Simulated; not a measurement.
# C2H8O2Si: single points with varied inputs

How do the results and run time of C2H8O2Si respond when the settings are drawn wide?

The runs use an electronic-structure code, Gaussian basis; the settings change from run to run.

**1. The geometry**

The geometry comes from an earlier relaxation with PBE0-D4 in a triple-zeta def2 set; it is a stationary point, not always the lowest conformer.

SMILES `COC(O)[SiH3]`, 13 atoms, charge 0, spin multiplicity 1.

Atoms are counted from 1 here; the program's logs count them from 0.

Bond lengths: C1–O2 1.406 Å, C1–H6 1.090 Å, C1–H7 1.096 Å, C1–H8 1.100 Å, O2–C3 1.399 Å, C3–O4 1.408 Å, C3–Si5 1.906 Å, C3–H9 1.105 Å, O4–H10 0.961 Å, Si5–H11 1.485 Å, Si5–H12 1.483 Å, Si5–H13 1.486 Å. Angles: O2–C1–H6 107.4°, O2–C1–H7 111.8°, O2–C1–H8 111.0°, H6–C1–H7 108.5°, H6–C1–H8 108.8°, H7–C1–H8 109.1°, C1–O2–C3 114.1°, O2–C3–O4 113.3°, O2–C3–Si5 107.0°, O2–C3–H9 108.7°, O4–C3–Si5 107.7°, O4–C3–H9 109.3°, Si5–C3–H9 110.7°, C3–O4–H10 109.8°, C3–Si5–H11 109.2°, C3–Si5–H12 109.4°, C3–Si5–H13 108.6°, H11–Si5–H12 110.2° and more.

**2. revPBE/def2-SVP**

Options: atoms shaken by 0.03 Å, D3(BJ) dispersion, relativity set to none, the search for lower states set to light.

Input file in.yaml:

```yaml
crystal:
  periodic: [false, false, false]
  atoms:
    - {symbol: C, position_ang: [-1.903065, 0.654893, -0.210011]}
    - {symbol: O, position_ang: [-0.865190, -0.315931, -0.379313]}
    - {symbol: C, position_ang: [0.390226, 0.032299, 0.297764]}
    - {symbol: O, position_ang: [0.963109, 1.207817, -0.315828]}
    - {symbol: Si, position_ang: [1.567645, -1.267141, -0.016933]}
    - {symbol: H, position_ang: [-2.789027, 0.175167, -0.575795]}
    - {symbol: H, position_ang: [-1.744699, 1.620925, -0.713568]}
    - {symbol: H, position_ang: [-2.093609, 0.779945, 0.880759]}
    - {symbol: H, position_ang: [0.119399, 0.259431, 1.303894]}
    - {symbol: H, position_ang: [0.612042, 2.068534, 0.163574]}
    - {symbol: H, position_ang: [0.978724, -2.586719, 0.476570]}
    - {symbol: H, position_ang: [1.866852, -1.474307, -1.489869]}
    - {symbol: H, position_ang: [2.807887, -1.025819, 0.770709]}
basis:
  gaussian: {orbitals: def2-SVP}
hamiltonian: {xc: {name: revPBE}, dispersion: d3bj, pseudopotentials: {relativity: none}}
scf: {lower_state_search: light}
output: {forces: true}
```

Launch:

```sh
$ dft run in.yaml --threads 4 --pin off --events-out ev --progress --plain --max-ram 10444MiB
```

The log of the run (excerpt; [...] marks lines left out):

```text
Functional definition: revPBE
  name "revPBE"
  cite "Zhang & Yang, Phys. Rev. Lett. 80, 890 (1998) doi:10.1103/PhysRevLett.80.890"
  cite "Perdew, Burke & Ernzerhof, Phys. Rev. Lett. 77, 3865 (1996) doi:10.1103/PhysRevLett.77.3865"
[...]
1262 factors; their error is unknown
[...]
mean field -14163.75405658 eV, -520.5083610419 hartree, gradient 5.7e-5 eV, S^2 0.000000; 0 other end points of the search recorded, 0 dependent functions left out
[...]
reference -14163.75410354 eV, -520.5083627679 hartree; 25, 25 occupied and 89, 89 virtual orbitals, 1262 factors
Total energy: -14164.37717022 eV, -520.5312600459 hartree
Atom 0 at    -1.903065     0.654893    -0.210011 Å, force     0.876650    -0.828694     1.009791 eV/Å
Atom 1 at    -0.865190    -0.315931    -0.379313 Å, force     0.719766     0.197068     0.168629 eV/Å
Atom 2 at     0.390226     0.032299     0.297764 Å, force    -2.779438     2.787592    -2.280562 eV/Å
Atom 3 at     0.963109     1.207817    -0.315828 Å, force    -0.594462     2.062723     1.347360 eV/Å
Atom 4 at     1.567645    -1.267141    -0.016933 Å, force     1.510789    -3.123999    -0.485472 eV/Å
Atom 5 at    -2.789027     0.175167    -0.575795 Å, force    -1.087227    -0.357211    -0.728779 eV/Å
Atom 6 at    -1.744699     1.620925    -0.713568 Å, force     0.228005     0.261255    -0.149568 eV/Å
Atom 7 at    -2.093609     0.779945     0.880759 Å, force     0.050771     0.471985     0.132217 eV/Å
Atom 8 at     0.119399     0.259431     1.303894 Å, force    -0.096927     0.121414     1.846593 eV/Å
Atom 9 at     0.612042     2.068534     0.163574 Å, force     0.809930    -2.264209    -1.127807 eV/Å
Atom 10 at     0.978724    -2.586719     0.476570 Å, force     0.141408     0.251681    -0.054337 eV/Å
Atom 11 at     1.866852    -1.474307    -1.489869 Å, force    -0.039331     0.289562     0.275021 eV/Å
Atom 12 at     2.807887    -1.025819     0.770709 Å, force     0.260068     0.130835     0.046915 eV/Å
Dipole moment:    -0.249762     0.436227     0.342355 e Å
```

It took 1.1 s on 4 threads of Arm Neoverse V2, shared host.

Largest force 4.549 eV/Å, dipole 2.92 D.

**3. SVWN5/ANO-RCC-VTZP**

Options: charge +1, multiplicity 2, a grid of angular degree 47, a point charge of -1.00 e beside it.

Input file in.yaml:

```yaml
crystal:
  periodic: [false, false, false]
  atoms:
    - {symbol: C, position_ang: [-1.893298, 0.623939, -0.185524]}
    - {symbol: O, position_ang: [-0.836143, -0.275876, -0.406939]}
    - {symbol: C, position_ang: [0.359588, 0.081535, 0.225110]}
    - {symbol: O, position_ang: [0.946557, 1.244637, -0.309190]}
    - {symbol: Si, position_ang: [1.582524, -1.356726, -0.038781]}
    - {symbol: H, position_ang: [-2.798163, 0.170498, -0.589164]}
    - {symbol: H, position_ang: [-1.726737, 1.580469, -0.694241]}
    - {symbol: H, position_ang: [-2.036972, 0.807618, 0.889156]}
    - {symbol: H, position_ang: [0.160629, 0.233369, 1.301615]}
    - {symbol: H, position_ang: [0.572272, 2.021680, 0.114121]}
    - {symbol: H, position_ang: [0.982131, -2.610601, 0.484317]}
    - {symbol: H, position_ang: [1.876713, -1.493828, -1.485751]}
    - {symbol: H, position_ang: [2.831299, -1.061514, 0.709971]}
basis:
  gaussian: {orbitals: ANO-RCC-VTZP, final_grid: {core_spheres: 20, valence_spheres: 16, degree: 47}, point_charges: [{charge: -1.00, position_ang: [5.736, -0.644, -0.380]}]}
total_charge: 1
magnetization: {spin_polarized: true, initial_magnetization: 1}
hamiltonian: {xc: {name: SVWN5}}
output: {forces: true}
```

Same command.

The log of the run (excerpt; [...] marks lines left out):

```text
Functional definition: SVWN5
  name "SVWN5"
  cite "Dirac, Proc. Camb. Phil. Soc. 26, 376 (1930) doi:10.1017/S0305004100016108"
  cite "Slater, Phys. Rev. 81, 385 (1951) doi:10.1103/PhysRev.81.385"
  cite "Vosko, Wilk & Nusair, Can. J. Phys. 58, 1200 (1980) doi:10.1139/p80-159"
[...]
1667 factors; their error is unknown
[...]
mean field -14109.98422203 eV, -518.5323560690 hartree, gradient 8.4e-6 eV, S^2 0.751129; 8 other end points of the search recorded, 0 dependent functions left out
[...]
reference -14109.98428518 eV, -518.5323583896 hartree; 25, 24 occupied and 241, 242 virtual orbitals, 1667 factors
Total energy: -14109.98428518 eV, -518.5323583896 hartree
Relativity: scalar
Atom 0 at    -1.893298     0.623939    -0.185524 Å, force    -0.173882    -0.090078    -0.377702 eV/Å
Atom 1 at    -0.836143    -0.275876    -0.406939 Å, force     0.003822     0.435181     0.661687 eV/Å
[...]
Atom 3 at     0.946557     1.244637    -0.309190 Å, force    -1.081084    -1.810717    -0.131467 eV/Å
Atom 4 at     1.582524    -1.356726    -0.038781 Å, force     0.971182    -0.128360    -0.223600 eV/Å
Atom 5 at    -2.798163     0.170498    -0.589164 Å, force    -0.160456    -0.125316    -0.202184 eV/Å
Atom 6 at    -1.726737     1.580469    -0.694241 Å, force     0.037229     0.259677    -0.176558 eV/Å
Atom 7 at    -2.036972     0.807618     0.889156 Å, force     0.153115     0.020845     0.241400 eV/Å
Atom 8 at     0.160629     0.233369     1.301615 Å, force     0.014701    -0.349661     0.472966 eV/Å
Atom 9 at     0.572272     2.021680     0.114121 Å, force     0.266266     1.004627     0.535957 eV/Å
Atom 10 at     0.982131    -2.610601     0.484317 Å, force    -0.405721    -0.055749     0.481403 eV/Å
Atom 11 at     1.876713    -1.493828    -1.485751 Å, force     0.025538     0.352988    -0.271921 eV/Å
Atom 12 at     2.831299    -1.061514     0.709971 Å, force     0.640432    -0.013936     0.192738 eV/Å
Dipole moment:     0.179407     0.159766     0.393181 e Å
```

Wall time 23 s (4 threads of Arm Neoverse V2, shared host); peak memory 1.4 GiB.

Largest force 2.113 eV/Å, ⟨S²⟩ 0.751.

**4. r2SCAN/6-31G**

Set apart from the defaults: rVV10 dispersion.

in.yaml, as its differences from that of step 3:

```diff
@@ -17,6 +17,4 @@
 basis:
-  gaussian: {orbitals: ANO-RCC-VTZP, final_grid: {core_spheres: 20, valence_spheres: 16, degree: 47}, point_charges: [{charge: -1.00, position_ang: [5.736, -0.644, -0.380]}]}
-total_charge: 1
-magnetization: {spin_polarized: true, initial_magnetization: 1}
-hamiltonian: {xc: {name: SVWN5}}
+  gaussian: {orbitals: 6-31G}
+hamiltonian: {xc: {name: r2SCAN}, dispersion: rvv10}
 output: {forces: true}
```

Launched as before.

The log of the run (excerpt; [...] marks lines left out):

```text
Functional definition: r2SCAN+rVV10
  name "r2SCAN+rVV10"
  cite "Furness, Kaplan, Ning, Perdew & Sun, J. Phys. Chem. Lett. 11, 8208 (2020) doi:10.1021/acs.jpclett.0c02405"
  cite "Furness, Kaplan, Ning, Perdew & Sun, J. Phys. Chem. Lett. 11, 9248 (2020) doi:10.1021/acs.jpclett.0c03077"
  cite "Vydrov & Van Voorhis, J. Chem. Phys. 133, 244103 (2010) doi:10.1063/1.3521275"
  cite "Sabatini, Gorni & de Gironcoli, Phys. Rev. B 87, 041108(R) (2013) doi:10.1103/PhysRevB.87.041108"
  cite "Ning et al., Phys. Rev. B 106, 075422 (2022) doi:10.1103/PhysRevB.106.075422"
  parent "r2scan"
[...]
800 factors; integrals over basis functions are off by at most 2.2e-4 eV
[...]
mean field -14165.22030137 eV, -520.5622445442 hartree, gradient 3.4e-5 eV, S^2 0.000000; 0 other end points of the search recorded, 0 dependent functions left out
[...]
Atom 3 at     0.946557     1.244637    -0.309190 Å, force     0.842029     0.400775    -0.720455 eV/Å
Atom 4 at     1.582524    -1.356726    -0.038781 Å, force     0.096949    -0.140190    -0.138747 eV/Å
Atom 5 at    -2.798163     0.170498    -0.589164 Å, force    -0.036522    -0.039218    -0.032571 eV/Å
Atom 6 at    -1.726737     1.580469    -0.694241 Å, force     0.011263     0.141348    -0.055336 eV/Å
Atom 7 at    -2.036972     0.807618     0.889156 Å, force    -0.046292     0.060997     0.171586 eV/Å
Atom 8 at     0.160629     0.233369     1.301615 Å, force    -0.065338     0.028509     0.240580 eV/Å
Atom 9 at     0.572272     2.021680     0.114121 Å, force    -0.226927     0.939414     0.263451 eV/Å
Atom 10 at     0.982131    -2.610601     0.484317 Å, force    -0.118590    -0.258630     0.108377 eV/Å
Atom 11 at     1.876713    -1.493828    -1.485751 Å, force     0.041867    -0.009957    -0.259139 eV/Å
Atom 12 at     2.831299    -1.061514     0.709971 Å, force     0.257178     0.065173     0.158024 eV/Å
Dipole moment:    -0.331570     0.366762     0.423326 e Å
```

It took 2.8 s on 4 threads of Arm Neoverse V2, shared host.

Largest force 1.598 eV/Å, dipole 3.13 D.

**5. revPBE0/def2-TZVP**

in.yaml, as its differences from that of step 4:

```diff
@@ -17,4 +17,3 @@
 basis:
-  gaussian: {orbitals: 6-31G}
-hamiltonian: {xc: {name: r2SCAN}, dispersion: rvv10}
-output: {forces: true}
+  gaussian: {orbitals: def2-TZVP}
+hamiltonian: {xc: {name: revPBE0}}
```

The command is unchanged.

The log of the run (excerpt; [...] marks lines left out):

```text
Functional definition: revPBE0
  name "revPBE0"
  cite "Zhang & Yang, Phys. Rev. Lett. 80, 890 (1998) doi:10.1103/PhysRevLett.80.890"
  cite "Adamo & Barone, J. Chem. Phys. 110, 6158 (1999) doi:10.1063/1.478522"
  cite "Perdew, Burke & Ernzerhof, Phys. Rev. Lett. 77, 3865 (1996) doi:10.1103/PhysRevLett.77.3865"
[...]
1282 factors; their error is unknown
[...]
mean field -14173.56925445 eV, -520.8690629109 hartree, gradient 3.0e-5 eV, S^2 0.000000; 0 other end points of the search recorded, 0 dependent functions left out
reference -14173.56929912 eV, -520.8690645525 hartree; 25, 25 occupied and 184, 184 virtual orbitals, 1282 factors
Total energy: -14173.56929912 eV, -520.8690645525 hartree
```

It took 1.9 s on 4 threads of Arm Neoverse V2, shared host.

**6. B2GP-PLYP/cc-pVTZ-DK**

Set apart from the defaults: finite nuclei, high accuracy.

in.yaml, as its differences from that of step 5:

```diff
@@ -17,3 +17,5 @@
 basis:
-  gaussian: {orbitals: def2-TZVP}
-hamiltonian: {xc: {name: revPBE0}}
+  gaussian: {orbitals: cc-pVTZ-DK, nuclear_model: gaussian}
+hamiltonian: {xc: {name: B2GP-PLYP}}
+accuracy: high
+output: {forces: true}
```

Same command.

The log of the run (excerpt; [...] marks lines left out):

```text
Functional definition: B2GP-PLYP
  name "B2GP-PLYP"
  cite "Karton, Tarnopolsky, Lamère, Schatz & Martin, J. Phys. Chem. A 112, 12868 (2008) doi:10.1021/jp801805p"
  cite "Becke, Phys. Rev. A 38, 3098 (1988) doi:10.1103/PhysRevA.38.3098"
  cite "Lee, Yang & Parr, Phys. Rev. B 37, 785 (1988) doi:10.1103/PhysRevB.37.785"
[...]
4893 factors; integrals over basis functions are off by at most 1.5e-8 eV
[...]
mean field -14177.04545125 eV, -520.9968107870 hartree, gradient 1.2e-8 eV, S^2 0.000000; 0 other end points of the search recorded, 0 dependent functions left out
9 core orbitals not correlated: weight in the atoms' cores, before any rotation towards them, 1.000 or more for the frozen orbitals, at most 0.000 for the correlated occupied ones
reference -14177.04547485 eV, -520.9968116540 hartree; 16, 16 occupied and 241, 241 virtual orbitals, 4893 factors
[...]
Atom 3 at     0.946557     1.244637    -0.309190 Å, force     0.049158     0.270506    -0.039498 eV/Å
Atom 4 at     1.582524    -1.356726    -0.038781 Å, force     0.098650    -0.115343    -0.036953 eV/Å
Atom 5 at    -2.798163     0.170498    -0.589164 Å, force     0.154168     0.073384     0.065235 eV/Å
Atom 6 at    -1.726737     1.580469    -0.694241 Å, force    -0.017649    -0.158278     0.096777 eV/Å
Atom 7 at    -2.036972     0.807618     0.889156 Å, force     0.025869    -0.028166    -0.177493 eV/Å
Atom 8 at     0.160629     0.233369     1.301615 Å, force     0.016122    -0.000989    -0.188682 eV/Å
Atom 9 at     0.572272     2.021680     0.114121 Å, force     0.038695    -0.097727    -0.049341 eV/Å
Atom 10 at     0.982131    -2.610601     0.484317 Å, force     0.064429     0.122687    -0.053526 eV/Å
Atom 11 at     1.876713    -1.493828    -1.485751 Å, force    -0.028439     0.013201     0.146427 eV/Å
Atom 12 at     2.831299    -1.061514     0.709971 Å, force    -0.119180    -0.031898    -0.075228 eV/Å
Dipole moment:    -0.280652     0.307052     0.331889 e Å
```

It took 61 s on 4 threads of Arm Neoverse V2, shared host; peak memory 2.3 GiB.

Largest force 0.395 eV/Å, dipole 2.56 D.

(Continued in part 2 of 2.)
